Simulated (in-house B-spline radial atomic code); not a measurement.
# Tl⁶⁸⁺: excited configurations

Aim: the energies of several excited configurations of Tl⁶⁸⁺ above a reference configuration, each from its own self-consistent run.

Program: in-house B-spline radial atomic code version 1. Level of theory: Dirac-Hartree-Fock, average of configuration, Fermi nucleus, basis-set limit. These are calculated values, not measurements, unless marked.

## 1. The atom as given

* element: thallium (Z = 81)
* charge: +68
* electrons: 13
* configuration: [Ne] 3s2 3p1
* Hamiltonian: Dirac-Coulomb
* nucleus: Fermi, rms radius 5.476 fm

Outer shells as boxes (Hund's rule):

[Ne] 3s2 3p1
```
[Ne] core
3s [↑↓]
3p [↑ ][  ][  ]
```

The boxes draw the filling by Hund's rule, which heavy ions in jj coupling don't follow; these runs average over all states of the configuration.

The run's settings:

```ini
Z = 81
electrons = 13.0
configuration = [Ne] 3s2 3p1
hamiltonian = dirac
method = hf
spin_polarised = False
nucleus = fermi
rms_radius = 5.4759
mass_number = 205
atomic_mass = 204.974427318
speed_of_light = 137.035999084
```

This reference run was done before. Its total energy is -14502.213376 hartree, and its levels are (the highest eight at most):

```
orbital  occupation  energy (eV)  <r> (bohr)
  1s1/2           2     -92192.9     0.01631
  2s1/2           2     -21243.3     0.06708
  2p1/2           2     -20659.9     0.05516
  2p3/2           4     -18532.1     0.06357
  3s1/2           2     -8611.85      0.1632
  3p1/2    0.333333     -8433.45      0.1527
  3p3/2    0.666667     -7863.59      0.1650
```

## 2. Configuration [Ne] 3s1 3p1 7p1

The settings differ from step 1 so:

```diff
@@ -2,3 +2,3 @@
 electrons = 13.0
-configuration = [Ne] 3s2 3p1
+configuration = [Ne] 3s1 3p1 7p1
 hamiltonian = dirac
```

From the run's result record (rounded, not every field):

```text
{
  "status": "converged",
  "iterations": 12,
  "energy [hartree]": {"total": -14236.7738676, "kinetic": 17110.2962427, "nuclear": -32274.9274478, "coulomb": 1084.76907723, "exact_exchange": -156.911739771},
  "breit [hartree]": {"gaunt": 20.05609, "retardation": -1.772179, "frequency_dependence": -0.44095},
  "qed [hartree]": {"self_energy": 19.36874, "uehling": -4.093476, "wichmann_kroll": 0.1851884},
  "recoil [hartree]": 0.02800001,
  "total_with_corrections [hartree]": -14203.4424501,
  "orbitals [hartree, bohr; first row names the columns]": [
    ["name", "occ", "eps", "<r>"],
    ["1s1/2", 2.0, -3394.6425, 0.016306],
    ["2s1/2", 2.0, -785.97755, 0.067087],
    ["2p1/2", 2.0, -764.96496, 0.055114],
    ["2p3/2", 4.0, -686.6069, 0.063505],
    ["3s1/2", 1.0, -320.67693, 0.16259],
    ["3p1/2", 0.33333, -313.19083, 0.15297],
    ["3p3/2", 0.66667, -291.99774, 0.16549],
    ["7p1/2", 0.33333, -52.54337, 0.97849],
    ["7p3/2", 0.66667, -51.098277, 1.0077]
  ],
  "sum_r [bohr^k]": {"-1": 398.509, "1": 1.852895, "2": 1.21648},
  "energy_minus_base [hartree]": 265.439508,
  "energy_minus_base_with_corrections [hartree]": 264.877698
}
```

Run time: 0.46 s. Hardware: 1 thread, shared host.

energy_minus_base is the energy less that of the reference run.

## 3. Configuration [Ne] 3s2 5g1

The settings differ from step 2 so:

```diff
@@ -2,3 +2,3 @@
 electrons = 13.0
-configuration = [Ne] 3s1 3p1 7p1
+configuration = [Ne] 3s2 5g1
 hamiltonian = dirac
```

Results of the run:

```text
{
  "status": "converged",
  "iterations": 7,
  "energy [hartree]": {"total": -14301.9106242, "kinetic": 17212.9319937, "nuclear": -32457.7468898, "coulomb": 1105.04272032, "exact_exchange": -162.138448398},
  "breit [hartree]": {"gaunt": 19.93063, "retardation": -1.732073, "frequency_dependence": -0.4181513},
  "qed [hartree]": {"self_energy": 19.65903, "uehling": -4.158832, "wichmann_kroll": 0.187989},
  "recoil [hartree]": 0.02866899,
  "total_with_corrections [hartree]": -14268.4133641,
  "orbitals [hartree, bohr; first row names the columns]": [
    ["name", "occ", "eps", "<r>"],
    ["1s1/2", 2.0, -3393.6441, 0.016305],
    ["2s1/2", 2.0, -784.96124, 0.067019],
    ["2p1/2", 2.0, -763.72162, 0.055107],
    ["2p3/2", 4.0, -685.34275, 0.063495],
    ["3s1/2", 2.0, -318.66828, 0.16268],
    ["5g7/2", 0.44444, -95.782018, 0.39428],
    ["5g9/2", 0.55556, -95.535179, 0.39602]
  ],
  "sum_r [bohr^k]": {"-1": 400.767, "1": 1.251457, "2": 0.2697844},
  "energy_minus_base [hartree]": 200.302752,
  "energy_minus_base_with_corrections [hartree]": 199.906784
}
```

Run time: 0.32 s. Hardware: 1 thread, shared host.

## 4. Configuration [Ne] 3s2 7g1

The settings differ from step 3 so:

```diff
@@ -2,3 +2,3 @@
 electrons = 13.0
-configuration = [Ne] 3s2 5g1
+configuration = [Ne] 3s2 7g1
 hamiltonian = dirac
```

Results of the run:

```text
{
  "status": "converged",
  "iterations": 7,
  "energy [hartree]": {"total": -14255.0944901, "kinetic": 17165.8520346, "nuclear": -32347.5369408, "coulomb": 1088.71646921, "exact_exchange": -162.126053111},
  "breit [hartree]": {"gaunt": 19.93038, "retardation": -1.73201, "frequency_dependence": -0.4181524},
  "qed [hartree]": {"self_energy": 19.65919, "uehling": -4.158864, "wichmann_kroll": 0.1879904},
  "recoil [hartree]": 0.02854365,
  "total_with_corrections [hartree]": -14221.597412,
  "orbitals [hartree, bohr; first row names the columns]": [
    ["name", "occ", "eps", "<r>"],
    ["1s1/2", 2.0, -3395.0055, 0.016305],
    ["2s1/2", 2.0, -786.32326, 0.067019],
    ["2p1/2", 2.0, -765.08346, 0.055107],
    ["2p3/2", 4.0, -686.70464, 0.063495],
    ["3s1/2", 2.0, -320.0162, 0.16266],
    ["7g7/2", 0.44444, -48.879122, 0.91249],
    ["7g9/2", 0.55556, -48.788385, 0.91463]
  ],
  "sum_r [bohr^k]": {"-1": 399.4064, "1": 1.769845, "2": 1.04361},
  "energy_minus_base [hartree]": 247.118886,
  "energy_minus_base_with_corrections [hartree]": 246.722736
}
```

It took 0.32 s on 1 thread, shared host.

## 5. Configuration [He] 2s2 2p5 3s2 3p1 4f1

The settings differ from step 4 so:

```diff
@@ -2,3 +2,3 @@
 electrons = 13.0
-configuration = [Ne] 3s2 7g1
+configuration = [He] 2s2 2p5 3s2 3p1 4f1
 hamiltonian = dirac
```

Results of the run:

```text
{
  "status": "converged",
  "iterations": 7,
  "energy [hartree]": {"total": -13946.3120618, "kinetic": 16806.2760428, "nuclear": -31642.5003868, "coulomb": 1033.66504033, "exact_exchange": -143.752758099},
  "breit [hartree]": {"gaunt": 18.60584, "retardation": -1.590689, "frequency_dependence": -0.3649599},
  "qed [hartree]": {"self_energy": 19.60083, "uehling": -4.157988, "wichmann_kroll": 0.1878604},
  "recoil [hartree]": 0.02867731,
  "total_with_corrections [hartree]": -13914.0024944,
  "orbitals [hartree, bohr; first row names the columns]": [
    ["name", "occ", "eps", "<r>"],
    ["1s1/2", 2.0, -3402.9078, 0.016298],
    ["2s1/2", 2.0, -788.73726, 0.066819],
    ["2p1/2", 1.6667, -769.46438, 0.054856],
    ["2p3/2", 3.3333, -690.48161, 0.063184],
    ["3s1/2", 2.0, -319.48237, 0.1621],
    ["3p1/2", 0.33333, -313.3242, 0.15144],
    ["3p3/2", 0.66667, -291.99264, 0.16373],
    ["4f5/2", 0.42857, -151.48746, 0.25302],
    ["4f7/2", 0.57143, -150.62692, 0.25541]
  ],
  "sum_r [bohr^k]": {"-1": 390.7022, "1": 1.206508, "2": 0.1956809},
  "energy_minus_base [hartree]": 555.901314,
  "energy_minus_base_with_corrections [hartree]": 554.317654
}
```

It took 0.37 s on 1 thread, shared host.

## 6. Configuration [Ne] 3s1 3p1 6f1

The settings differ from step 5 so:

```diff
@@ -2,3 +2,3 @@
 electrons = 13.0
-configuration = [He] 2s2 2p5 3s2 3p1 4f1
+configuration = [Ne] 3s1 3p1 6f1
 hamiltonian = dirac
```

Results of the run:

```text
{
  "status": "converged",
  "iterations": 7,
  "energy [hartree]": {"total": -14252.6246599, "kinetic": 17124.1721202, "nuclear": -32311.115616, "coulomb": 1091.18912035, "exact_exchange": -156.87028447},
  "breit [hartree]": {"gaunt": 20.02781, "retardation": -1.767039, "frequency_dependence": -0.439704},
  "qed [hartree]": {"self_energy": 19.36564, "uehling": -4.093287, "wichmann_kroll": 0.185177},
  "recoil [hartree]": 0.02808035,
  "total_with_corrections [hartree]": -14219.3179842,
  "orbitals [hartree, bohr; first row names the columns]": [
    ["name", "occ", "eps", "<r>"],
    ["1s1/2", 2.0, -3394.169, 0.016306],
    ["2s1/2", 2.0, -785.42154, 0.067085],
    ["2p1/2", 2.0, -764.42098, 0.055111],
    ["2p3/2", 4.0, -686.05316, 0.063503],
    ["3s1/2", 1.0, -320.13124, 0.16261],
    ["3p1/2", 0.33333, -313.15459, 0.1521],
    ["3p3/2", 0.66667, -292.01611, 0.1644],
    ["6f5/2", 0.42857, -67.021218, 0.6838],
    ["6f7/2", 0.57143, -66.768247, 0.68693]
  ],
  "sum_r [bohr^k]": {"-1": 398.9558, "1": 1.539513, "2": 0.6320604},
  "energy_minus_base [hartree]": 249.588716,
  "energy_minus_base_with_corrections [hartree]": 249.002164
}
```

Wall time 0.39 s (1 thread, shared host).

## 7. Energies above the reference

| net move | configuration | energy above the reference (eV) | with Breit, QED, recoil (eV) | largest <r> (bohr) |
| --- | --- | --- | --- | --- |
| 3p → 5g | [Ne] 3s2 5g1 | 5450.52 | 5439.74 | 0.396 |
| 3p → 7g | [Ne] 3s2 7g1 | 6724.45 | 6713.67 | 0.915 |
| 3s → 6f | [Ne] 3s1 3p1 6f1 | 6791.65 | 6775.69 | 0.687 |
| 3s → 7p | [Ne] 3s1 3p1 7p1 | 7222.98 | 7207.69 | 1.01 |
| 2p → 4f | [He] 2s2 2p5 3s2 3p1 4f1 | 15126.8 | 15083.8 | 0.255 |

Quantum defects of the promoted electron, δ = n − ζ/√(−2ε) with ζ = 69 and ε its orbital energy in hartree:

| promotion | δ |
| --- | --- |
| 3p → 5g | 0.011 |
| 3p → 7g | 0.018 |
| 3s → 6f | 0.034 |
| 3s → 7p | 0.207 |
| 2p → 4f | 0.029 |

The lowest of them is 3p → 5g at 5450.52 eV and the highest 2p → 4f at 15126.8 eV. Of those tabulated, the defect is largest for 7p (0.21) and least for 5g (0.01); at this charge much of the defect is relativistic. Two partly filled shells share a symmetry and can mix in the average, which may lower the energy, for: 3s → 7p; 2p → 4f. These are averages over configurations, without correlation, not spectroscopic levels.
